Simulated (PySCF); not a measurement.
**CaF: the SCF solver's settings**

Aim: find out which solver settings change the answer for CaF.

Method: method and basis as typed in the scripts; program: PySCF 2.14.0.

1 further run of the same task is left out (it didn't finish).

## Step 1: The system as given

CaF: 2 atoms, charge 0, spin multiplicity 2.

Bond lengths: Ca1–F2 2.154 Å.

## Step 2: The base run

input.py reads:

```python
from pyscf import gto, scf

mol = gto.M(
    atom='Ca 0 0 0; F 0 0 2.154',
    basis='6-31+g*',
    charge=0,
    spin=1,
    verbose=4,
)
mf = scf.UHF(mol)
mf.kernel()
mf.dip_moment()
print('orbital energies (hartree):', [e[max(0, n-3):n+3].round(4) for e, n in zip(mf.mo_energy, mol.nelec)])
```

Launch:

```
> OMP_NUM_THREADS=1 python input.py
```

The log of this run is left out.

Base result: E(SCF) = -776.216286 Eh, 10 cycles, ⟨S²⟩ = 0.750, μ = 4.42 D.

The bond length is a typed value, not an optimised one.

## Step 3: DIIS space 4

Variant 1 changes DIIS space: default → 4.

input.py, as its differences from that of step 2:

```diff
@@ -10,2 +10,3 @@
 mf = scf.UHF(mol)
+mf.diis_space = 4
 mf.kernel()
```

Launch:

```
> OMP_NUM_THREADS=1 python input.py
```

The log of the run:

```text
PySCF version 2.14.0

[INPUT] verbose = 4
[INPUT] num. atoms = 2
[INPUT] num. electrons = 29
[INPUT] charge = 0
[INPUT] spin (= nelec alpha-beta = 2S) = 1
[INPUT] symmetry False subgroup None
[INPUT] Mole.unit = angstrom
[INPUT] Symbol           X                Y                Z      unit          X                Y                Z       unit  Magmom
[INPUT]  1 Ca     0.000000000000   0.000000000000   0.000000000000 AA    0.000000000000   0.000000000000   0.000000000000 Bohr   0.0
[INPUT]  2 F      0.000000000000   0.000000000000   2.154000000000 AA    0.000000000000   0.000000000000   4.070470072313 Bohr   0.0

nuclear repulsion = 44.2209368456825
number of shells = 20
number of NR pGTOs = 110
number of NR cGTOs = 44
basis = 6-31+g*
ecp = {}

******** <class 'pyscf.scf.uhf.UHF'> ********
method = UHF
initial guess = minao
damping factor = 0
level_shift factor = 0
DIIS = <class 'pyscf.scf.diis.CDIIS'>
diis_start_cycle = 1
diis_space = 4
diis_damp = 0
SCF conv_tol = 1e-09
SCF conv_tol_grad = None
SCF max_cycles = 50
direct_scf = True
direct_scf_tol = 1e-13
number electrons alpha = 15  beta = 14
Set gradient conv threshold to 3.16228e-05
init E= -775.865282060993
[... the frontier-level lines of each cycle are left out ...]

cycle= 1 E= -776.128474490309  delta_E= -0.263  |g|= 0.435  |ddm|= 0.854
cycle= 2 E= -776.175593010079  delta_E= -0.0471  |g|= 0.346  |ddm|= 0.479
cycle= 3 E= -776.214139322002  delta_E= -0.0385  |g|= 0.02  |ddm|= 0.172
cycle= 4 E= -776.215829424417  delta_E= -0.00169  |g|= 0.00878  |ddm|= 0.0864
cycle= 5 E= -776.216257727803  delta_E= -0.000428  |g|= 0.00238  |ddm|= 0.0671
cycle= 6 E= -776.216285400749  delta_E= -2.77e-05  |g|= 0.000535  |ddm|= 0.0202
cycle= 7 E= -776.216286230724  delta_E= -8.3e-07  |g|= 0.000251  |ddm|= 0.00309
cycle= 8 E= -776.216286287145  delta_E= -5.64e-08  |g|= 7.49e-05  |ddm|= 0.000717
cycle= 9 E= -776.216286294705  delta_E= -7.56e-09  |g|= 3.02e-05  |ddm|= 0.000319
cycle= 10 E= -776.216286296194  delta_E= -1.49e-09  |g|= 1.4e-05  |ddm|= 9.91e-05
cycle= 11 E= -776.216286296665  delta_E= -4.71e-10  |g|= 5.66e-06  |ddm|= 4.51e-05
Extra cycle  E= -776.21628629675  delta_E= -8.53e-11  |g|= 3.47e-06  |ddm|= 1.98e-05
converged SCF energy = -776.21628629675  <S^2> = 0.75021804  2S+1 = 2.000218
Dipole moment(X, Y, Z, Debye): -0.00000,  0.00000, -4.42197
orbital energies (hartree): [array([-0.4879, -0.4879, -0.2252,  0.0048,  0.0048,  0.0132]), array([-0.5034, -0.4882, -0.4882, -0.0089,  0.0132,  0.0132])]
```

Run time: 0.66 s. Hardware: 1 thread of Intel Xeon 6975P-C, shared host; peak memory 0.13 GiB.

Result: E(SCF) = -776.216286 Eh (no change), 11 cycles, ⟨S²⟩ = 0.750, μ = 4.42 D.

## Step 4: Initial guess mod_huckel

Variant 2 changes initial guess: minao → mod_huckel.

input.py, as its differences from that of step 2:

```diff
@@ -10,2 +10,3 @@
 mf = scf.UHF(mol)
+mf.init_guess = 'mod_huckel'
 mf.kernel()
```

Launch:

```
> OMP_NUM_THREADS=1 python input.py
```

The log of the run:

```text
[... 22 set-up lines left out, the same as in an earlier log ...]
initial guess = mod_huckel
[... 4 set-up lines left out, the same as in an earlier log ...]
diis_space = 8
[... 8 set-up lines left out, the same as in an earlier log ...]
Initial guess from on-the-fly Huckel, doi:10.1021/acs.jctc.8b01089,
employing the updated GWH rule from doi:10.1021/ja00480a005.
Spherically averaged atomic HF for {'F', 'Ca'}
[... 1 set-up line left out, the same as in an earlier log ...]
******** <class 'pyscf.scf.atom_hf.AtomSphAverageRHF'> ********
method = AtomSphAverageRHF
[... 5 set-up lines left out, the same as in an earlier log ...]
diis_space = 8
[... 6 set-up lines left out, the same as in an earlier log ...]
atom = Ca
[... 1 set-up line left out, the same as in an earlier log ...]
Initial guess from minao.
init E= -676.667904116133
cycle= 1 E= -676.707855588334  delta_E= -0.04  |g|=    0  |ddm|= 0.216
cycle= 2 E= -676.707930167795  delta_E= -7.46e-05  |g|=    0  |ddm|= 0.0547
cycle= 3 E= -676.707941175284  delta_E= -1.1e-05  |g|=    0  |ddm|= 0.0258
cycle= 4 E= -676.707941215018  delta_E= -3.97e-08  |g|=    0  |ddm|= 0.00135
cycle= 5 E= -676.707941217294  delta_E= -2.28e-09  |g|=    0  |ddm|= 0.000444
cycle= 6 E= -676.70794121732  delta_E= -2.6e-11  |g|=    0  |ddm|= 6.1e-05
Extra cycle  E= -676.707941217321  delta_E= -1.25e-12  |g|=    0  |ddm|= 4.83e-07
Atomic HF for atom  Ca  converged. SCF energy = -676.707941217321

******** <class 'pyscf.scf.atom_hf.AtomSphAverageRHF'> ********
method = AtomSphAverageRHF
initial guess = minao
damping factor = 0
level_shift factor = 0
DIIS = <class 'pyscf.scf.diis.CDIIS'>
diis_start_cycle = 1
diis_space = 8
diis_damp = 0
SCF conv_tol = 1e-09
SCF conv_tol_grad = None
SCF max_cycles = 50
direct_scf = True
direct_scf_tol = 1e-13
atom = F
Set gradient conv threshold to 3.16228e-05
Initial guess from minao.
init E= -99.0139516832702
cycle= 1 E= -99.0237446425344  delta_E= -0.00979  |g|=    0  |ddm|= 0.172
cycle= 2 E= -99.0243563938348  delta_E= -0.000612  |g|=    0  |ddm|= 0.0483
cycle= 3 E= -99.0245206397407  delta_E= -0.000164  |g|=    0  |ddm|= 0.0152
cycle= 4 E= -99.0245216278142  delta_E= -9.88e-07  |g|=    0  |ddm|= 0.00257
cycle= 5 E= -99.0245216279611  delta_E= -1.47e-10  |g|=    0  |ddm|= 3.59e-05
Extra cycle  E= -99.0245216279641  delta_E= -3.06e-12  |g|=    0  |ddm|= 3.34e-06
Atomic HF for atom  F  converged. SCF energy = -99.0245216279641

init E= -776.061537142961
[... the frontier-level lines of each cycle are left out ...]
cycle= 1 E= -776.147601648021  delta_E= -0.0861  |g|= 0.448  |ddm|= 0.655
cycle= 2 E= -776.183177777433  delta_E= -0.0356  |g|= 0.326  |ddm|= 0.369
cycle= 3 E= -776.215407409942  delta_E= -0.0322  |g|= 0.016  |ddm|= 0.146
cycle= 4 E= -776.21612331736  delta_E= -0.000716  |g|= 0.0053  |ddm|= 0.059
cycle= 5 E= -776.216277168796  delta_E= -0.000154  |g|= 0.0014  |ddm|= 0.041
cycle= 6 E= -776.216286191809  delta_E= -9.02e-06  |g|= 0.000199  |ddm|= 0.0124
cycle= 7 E= -776.216286288158  delta_E= -9.63e-08  |g|= 6.29e-05  |ddm|= 0.00111
cycle= 8 E= -776.216286295174  delta_E= -7.02e-09  |g|= 2.68e-05  |ddm|= 0.000265
cycle= 9 E= -776.216286296716  delta_E= -1.54e-09  |g|= 5.74e-06  |ddm|= 8.15e-05
cycle= 10 E= -776.21628629679  delta_E= -7.34e-11  |g|= 1.26e-06  |ddm|= 2.75e-05
Extra cycle  E= -776.216286296794  delta_E= -3.98e-12  |g|= 6.76e-07  |ddm|= 5.02e-06
converged SCF energy = -776.216286296794  <S^2> = 0.75021798  2S+1 = 2.000218
Dipole moment(X, Y, Z, Debye):  0.00000, -0.00000, -4.42186
orbital energies (hartree): [array([-0.4879, -0.4879, -0.2252,  0.0048,  0.0048,  0.0132]), array([-0.5034, -0.4882, -0.4882, -0.0089,  0.0132,  0.0132])]
```

It took 0.56 s on 1 thread of Intel Xeon 6975P-C, shared host.

Result: E(SCF) = -776.216286 Eh (no change), 10 cycles, ⟨S²⟩ = 0.750, μ = 4.42 D.

## Step 5: Cycle limit 200

Variant 3 changes cycle limit: 50 → 200.

input.py, as its differences from that of step 2:

```diff
@@ -10,2 +10,3 @@
 mf = scf.UHF(mol)
+mf.max_cycle = 200
 mf.kernel()
```

Launch:

```
> OMP_NUM_THREADS=1 python input.py
```

The log of the run:

```text
[... 31 set-up lines left out, the same as in an earlier log ...]
SCF max_cycles = 200
[... 4 set-up lines left out, the same as in an earlier log ...]
init E= -775.865282060993
[... the frontier-level lines of each cycle are left out ...]

cycle= 1 E= -776.128474490309  delta_E= -0.263  |g|= 0.435  |ddm|= 0.854
cycle= 2 E= -776.175593010079  delta_E= -0.0471  |g|= 0.346  |ddm|= 0.479
cycle= 3 E= -776.214139322002  delta_E= -0.0385  |g|= 0.02  |ddm|= 0.172
cycle= 4 E= -776.215829424417  delta_E= -0.00169  |g|= 0.00878  |ddm|= 0.0864
cycle= 5 E= -776.216257727803  delta_E= -0.000428  |g|= 0.00238  |ddm|= 0.0671
cycle= 6 E= -776.21628559137  delta_E= -2.79e-05  |g|= 0.000492  |ddm|= 0.0207
cycle= 7 E= -776.216286278521  delta_E= -6.87e-07  |g|= 8.83e-05  |ddm|= 0.00319
cycle= 8 E= -776.216286294321  delta_E= -1.58e-08  |g|= 3.34e-05  |ddm|= 0.000513
cycle= 9 E= -776.216286296447  delta_E= -2.13e-09  |g|= 1.23e-05  |ddm|= 0.000131
cycle= 10 E= -776.216286296771  delta_E= -3.24e-10  |g|= 3.39e-06  |ddm|= 4.23e-05
Extra cycle  E= -776.216286296785  delta_E= -1.41e-11  |g|= 1.99e-06  |ddm|= 1.02e-05
converged SCF energy = -776.216286296785  <S^2> = 0.75021798  2S+1 = 2.000218
Dipole moment(X, Y, Z, Debye):  0.00000,  0.00000, -4.42184
orbital energies (hartree): [array([-0.4879, -0.4879, -0.2252,  0.0048,  0.0048,  0.0132]), array([-0.5034, -0.4882, -0.4882, -0.0089,  0.0132,  0.0132])]
```

Wall time 0.54 s (1 thread of Intel Xeon 6975P-C, shared host).

Result: E(SCF) = -776.216286 Eh (no change), 10 cycles, ⟨S²⟩ = 0.750, μ = 4.42 D.

## Step 6: Damping 0.95

Variant 4 changes damping: none → 0.95.

input.py, as its differences from that of step 2:

```diff
@@ -10,2 +10,4 @@
 mf = scf.UHF(mol)
+mf.damp = 0.95
+mf.diis_start_cycle = 8
 mf.kernel()
```

Launch:

```
> OMP_NUM_THREADS=1 python input.py
```

The log of the run:

```text
[... 23 set-up lines left out, the same as in an earlier log ...]
damping factor = 0.95
[... 2 set-up lines left out, the same as in an earlier log ...]
diis_start_cycle = 8
[... 9 set-up lines left out, the same as in an earlier log ...]
init E= -775.865282060993
[... the frontier-level lines of each cycle are left out ...]

cycle= 1 E= -776.128474490309  delta_E= -0.263  |g|= 0.435  |ddm|= 0.854
cycle= 2 E= -776.140033453769  delta_E= -0.0116  |g|=  0.4  |ddm|= 0.0251
cycle= 3 E= -776.149982360362  delta_E= -0.00995  |g|= 0.367  |ddm|= 0.0234
cycle= 4 E= -776.158544601806  delta_E= -0.00856  |g|= 0.337  |ddm|= 0.0217
cycle= 5 E= -776.165913855155  delta_E= -0.00737  |g|= 0.31  |ddm|= 0.0202
cycle= 6 E= -776.172257749134  delta_E= -0.00634  |g|= 0.284  |ddm|= 0.0189
cycle= 7 E= -776.177721124069  delta_E= -0.00546  |g|= 0.261  |ddm|= 0.0176
cycle= 8 E= -776.201051595097  delta_E= -0.0233  |g|= 0.205  |ddm|= 0.316
cycle= 9 E= -776.209135432713  delta_E= -0.00808  |g|= 0.146  |ddm|= 0.181
cycle= 10 E= -776.215844857237  delta_E= -0.00671  |g|= 0.00864  |ddm|= 0.0703
cycle= 11 E= -776.216257878778  delta_E= -0.000413  |g|= 0.00236  |ddm|= 0.0636
cycle= 12 E= -776.216285602528  delta_E= -2.77e-05  |g|= 0.000463  |ddm|= 0.0205
cycle= 13 E= -776.2162862787  delta_E= -6.76e-07  |g|= 9.17e-05  |ddm|= 0.00318
cycle= 14 E= -776.216286295367  delta_E= -1.67e-08  |g|= 2.57e-05  |ddm|= 0.000519
cycle= 15 E= -776.216286296584  delta_E= -1.22e-09  |g|= 9.44e-06  |ddm|= 0.000124
cycle= 16 E= -776.216286296769  delta_E= -1.85e-10  |g|= 3.42e-06  |ddm|= 3.36e-05
Extra cycle  E= -776.216286296784  delta_E= -1.43e-11  |g|= 2.23e-06  |ddm|= 6.58e-06
converged SCF energy = -776.216286296784  <S^2> = 0.75021801  2S+1 = 2.000218
Dipole moment(X, Y, Z, Debye): -0.00000, -0.00000, -4.42185
orbital energies (hartree): [array([-0.4879, -0.4879, -0.2252,  0.0048,  0.0048,  0.0132]), array([-0.5034, -0.4882, -0.4882, -0.0089,  0.0132,  0.0132])]
```

Wall time 0.57 s (1 thread of Intel Xeon 6975P-C, shared host).

Outcome: E(SCF) = -776.216286 Eh (no change), 16 cycles, ⟨S²⟩ = 0.750, μ = 4.42 D.

The script also starts DIIS later, which adds to the count of cycles.

## Step 7: All runs together

| run | E(SCF) (hartree) | from base (eV) | cycles | gap, α spin (eV) | SCF dipole (D) |
| --- | --- | --- | --- | --- | --- |
| base | -776.216286 | 0 | 10 | 6.26 | 4.42 |
| DIIS space 4 | -776.216286 | 0.0000 | 11 | 6.26 | 4.42 |
| initial guess mod_huckel | -776.216286 | 0.0000 | 10 | 6.26 | 4.42 |
| cycle limit 200 | -776.216286 | 0.0000 | 10 | 6.26 | 4.42 |
| damping 0.95 | -776.216286 | 0.0000 | 16 | 6.26 | 4.42 |

Wall time on 1 thread of Intel Xeon 6975P-C, shared host, start-up included: base 0.58 s; DIIS space 4 0.66 s; initial guess mod_huckel 0.56 s; cycle limit 200 0.54 s; damping 0.95 0.57 s.

Distance from each run's final energy (log10 hartree) by cycle:

| run | cycle 1 | cycle 2 | cycle 3 | cycle 5 | cycle 8 | cycle 12 |
| --- | --- | --- | --- | --- | --- | --- |
| base | -1.1 | -1.4 | -2.7 | -4.5 | -8.6 | done |
| DIIS space 4 | -1.1 | -1.4 | -2.7 | -4.5 | -8.0 | done |
| initial guess mod_huckel | -1.2 | -1.5 | -3.1 | -5.0 | -8.8 | done |
| cycle limit 200 | -1.1 | -1.4 | -2.7 | -4.5 | -8.6 | done |
| damping 0.95 | -1.1 | -1.1 | -1.2 | -1.3 | -1.8 | -6.2 |

With DIIS space 4 or initial guess mod_huckel or cycle limit 200 or damping 0.95 the SCF ends at the base energy. The base needs 10 cycles and the run with damping 0.95 needs 16.
